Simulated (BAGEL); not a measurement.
**HF/3-21G (density fitting with qzvpp-jkfit) run of CHCl2F (dichlorofluoromethane)**

Aim: the electronic atomisation energy of CHCl2F (dichlorofluoromethane) at HF/3-21G (density fitting with qzvpp-jkfit), from 5 runs. 

The results are computed with BAGEL 1.2.2.

21 further runs of the same task are left out: 21 set aside as unsound or not needed.

**What was measured.**

From NIST CCCBDB, for the gas: dipole moment 1.29 D.

The runs below are set against these values where they give the same quantity.

## 1. The system as given

CHCl2F: 5 atoms, total charge 0, spin state singlet. SMILES: `FC(Cl)Cl`. The coordinates come from a PBE0-D4/def2-TZVP relaxation.

Bond lengths: F1–C2 1.340 Å, C2–Cl3 1.759 Å, C2–Cl4 1.759 Å, C2–H5 1.088 Å. Angles: F1–C2–Cl3 109.4°, F1–C2–Cl4 109.4°, Cl3–C2–Cl4 111.6°, F1–C2–H5 109.7°, Cl3–C2–H5 108.4°, Cl4–C2–H5 108.4°.

## 2. A single-point energy at HF/3-21G (density fitting with qzvpp-jkfit)

File job.json:

```json
{ "bagel": [

{
  "title": "molecule",
  "basis": "3-21g",
  "df_basis": "qzvpp-jkfit",
  "angstrom": true,
  "geometry": [
    { "atom": "F", "xyz": [      -0.590600,       0.132500,       1.230400 ] },
    { "atom": "C", "xyz": [       0.006400,       0.099400,       0.030700 ] },
    { "atom": "Cl", "xyz": [       1.459900,      -0.886800,       0.126900 ] },
    { "atom": "Cl", "xyz": [      -1.120400,      -0.525200,      -1.167100 ] },
    { "atom": "H", "xyz": [       0.294600,       1.106400,      -0.262500 ] }
  ]
},

{ "title": "hf", "charge": 0 },

{ "title": "print", "file": "orbitals.molden", "orbitals": true }

]}
```

Command:

```bash
$ BAGEL_NUM_THREADS=1 BAGEL job.json > job.out
```

The program printed:

```text
* using 1 threads per process

  ===============================================================
  ===============================================================

  *** Geometry ***

  { "atom" : "F", "xyz" : [     -1.116072,      0.250389,      2.325119 ] },
  { "atom" : "C", "xyz" : [      0.012094,      0.187839,      0.058015 ] },
  { "atom" : "Cl", "xyz" : [      2.758811,     -1.675809,      0.239806 ] },
  { "atom" : "Cl", "xyz" : [     -2.117249,     -0.992484,     -2.205499 ] },
  { "atom" : "H", "xyz" : [      0.556713,      2.090793,     -0.496053 ] },

  Number of auxiliary basis functions:      426

  Since a DF basis is specified, we compute 2- and 3-index integrals:
    o Being stored without compression. Storage requirement is 0.007 GB

  Number of basis functions:       46
  Number of electrons      :       50

    * METHOD: MOLECULE                             0.12

  *** RHF ***

  === Nuclear Repulsion ===
   211.9542605243

      * DIIS with orbital gradients will be used.

  === RHF iteration (3-21g) ===
      0      -1051.54606828          0.02600846           0.03
      1      -1051.64252721          0.01664614           0.03
      2      -1051.68366444          0.00138452           0.03
[... 9 lines of this table left out ...]
     12      -1051.68471040          0.00000000           0.03
    * SCF iteration converged.

    * Permanent dipole moment:
           (   -0.228835,    -0.637454,     0.278180) a.u.

    * METHOD: HF                                   0.45

    * METHOD: PRINT                                0.01

  ===============================================================
```

It took 0.71 s on 1 thread of Arm Neoverse V1, shared host.

## 3. The C atom at the same level

File input.json:

```json
{ "bagel": [

{
  "title": "molecule",
  "basis": "3-21g",
  "df_basis": "qzvpp-jkfit",
  "angstrom": true,
  "geometry": [
    { "atom": "C", "xyz": [    0.000000,    0.000000,    0.000000 ] }
  ]
},
{
  "title": "uhf",
  "nopen": 2
},
{
  "title": "print",
  "file": "orbitals.molden",
  "orbitals": true
}

]}
```

Command:

```bash
$ BAGEL_NUM_THREADS=1 BAGEL input.json > input.out
```

The program printed:

```text
* using 1 threads per process

  ===============================================================
  ===============================================================

  *** Geometry ***

  { "atom" : "C", "xyz" : [      0.000000,      0.000000,      0.000000 ] },

  Number of auxiliary basis functions:       75

  Since a DF basis is specified, we compute 2- and 3-index integrals:
    o Being stored without compression. Storage requirement is 0.000 GB

  Number of basis functions:        9
  Number of electrons      :        6

    * METHOD: MOLECULE                             0.01

  *** Open-shell HF ***

  === Nuclear Repulsion ===
     0.0000000000

      * DIIS with orbital gradients will be used.

  === UHF iteration (3-21g) ===
      0        -37.46717714          0.03032825           0.00
      1        -37.47958348          0.00946890           0.00
      2        -37.48086500          0.00334463           0.00
      3        -37.48107915          0.00007418           0.00
      4        -37.48108020          0.00001671           0.00
      5        -37.48108026          0.00000119           0.00
      6        -37.48108026          0.00000001           0.00
      7        -37.48108026          0.00000002           0.00
      8        -37.48108026          0.00000000           0.00
    * SCF iteration converged.

    * S^2 (UHF) is 2.0010

    * Permanent dipole moment:
           (   -0.000000,    -0.000000,     0.000000) a.u.

    * METHOD: UHF                                  0.02

    * METHOD: PRINT                                0.00

  ===============================================================
```

Run time: 0.16 s. Hardware: 1 thread of Arm Neoverse V1, shared host.

## 4. The Cl atom, same level

File hf.json:

```json
{ "bagel" : [

{
  "title" : "molecule",
  "basis" : "3-21g",
  "df_basis" : "qzvpp-jkfit",
  "angstrom" : true,
  "geometry" : [
    { "atom" : "Cl", "xyz" : [       0.000000,       0.000000,       0.000000 ] }
  ]
},

{
  "title" : "uhf",
  "nopen" : 1
},

{
  "title" : "print",
  "file" : "orbitals.molden",
  "orbitals" : true
}

]}
```

Run the same way, it converges to -457.27650 Eh (log not shown).

## 5. The F atom

File calc.json:

```json
{ "bagel": [

{
  "title": "molecule",
  "basis": "3-21g",
  "df_basis": "qzvpp-jkfit",
  "angstrom": true,
  "geometry": [
    { "atom": "F", "xyz": [    0.000000,    0.000000,    0.000000 ] }
  ]
},
{
  "title": "uhf",
  "nopen": 1
},
{
  "title": "print",
  "file": "orbitals.molden",
  "orbitals": true
}

]}
```

Command:

```bash
$ BAGEL_NUM_THREADS=1 BAGEL calc.json > calc.out
```

The program printed:

```text
* using 1 threads per process

  ===============================================================
  ===============================================================

  *** Geometry ***

  { "atom" : "F", "xyz" : [      0.000000,      0.000000,      0.000000 ] },

  Number of auxiliary basis functions:       77

  Since a DF basis is specified, we compute 2- and 3-index integrals:
    o Being stored without compression. Storage requirement is 0.000 GB

  Number of basis functions:        9
  Number of electrons      :        9

    * METHOD: MOLECULE                             0.01

  *** Open-shell HF ***

  === Nuclear Repulsion ===
     0.0000000000

      * DIIS with orbital gradients will be used.

  === UHF iteration (3-21g) ===
      0        -98.84150506          0.03468383           0.00
      1        -98.84464283          0.00897264           0.00
      2        -98.84490361          0.00300503           0.00
      3        -98.84493157          0.00056524           0.00
      4        -98.84493717          0.00008060           0.00
      5        -98.84493742          0.00000198           0.00
      6        -98.84493742          0.00000069           0.00
      7        -98.84493742          0.00000015           0.00
      8        -98.84493742          0.00000000           0.00
    * SCF iteration converged.

    * S^2 (UHF) is 0.7503

    * Permanent dipole moment:
           (    0.000000,     0.000000,    -0.000000) a.u.

    * METHOD: UHF                                  0.02

    * METHOD: PRINT                                0.00

  ===============================================================
```

Wall time 0.16 s (1 thread of Arm Neoverse V1, shared host).

## 6. The H atom at the same level

File hf.json:

```json
{ "bagel": [

{
  "title": "molecule",
  "basis": "3-21g",
  "df_basis": "qzvpp-jkfit",
  "angstrom": true,
  "geometry": [
    { "atom": "H", "xyz": [    0.000000,    0.000000,    0.000000 ] }
  ]
},
{ "title": "uhf", "nopen": 1 },
{ "title": "print", "file": "orbitals.molden", "orbitals": true }

]}
```

Run the same way, it converges to -0.49620 Eh (log not shown).

## 7. Summary of results

At HF/3-21G (density fitting with qzvpp-jkfit):

| quantity | value |
| --- | --- |
| molecule: total energy | -1051.68471 Eh |
| molecule: dipole moment | 1.86 D |
| molecule: HOMO energy | -12.78 eV |
| molecule: LUMO energy | 3.77 eV |
| molecule: HOMO–LUMO gap | 16.55 eV |
| C atom: total energy | -37.48108 Eh |
| C atom: dipole moment | 0.00 D |
| C atom: ⟨S²⟩ | 2.001 |
| Cl atom: total energy | -457.27650 Eh |
| Cl atom: dipole moment | 0.00 D |
| Cl atom: ⟨S²⟩ | 0.750 |
| F atom: total energy | -98.84494 Eh |
| F atom: dipole moment | 0.00 D |
| F atom: ⟨S²⟩ | 0.750 |
| H atom: total energy | -0.49620 Eh |
| H atom: dipole moment | 0.00 D |
| H atom: ⟨S²⟩ | 0.750 |
| electronic atomisation energy | 8.422 eV |

In words: Taking the molecule apart into free atoms costs 8.42 eV (194 kcal/mol), before zero-point energy and without spin-orbit coupling. Hartree–Fock lacks the correlation of the bonding pairs, which as a rule makes this value much too low; in minimal bases other errors can mask that. The basis has no polarisation functions, which makes bonds too weak. At HF/3-21G: Experiment gives 1.29 D for the dipole moment (NIST CCCBDB), so the computed value is 0.57 D (44 %) too high.
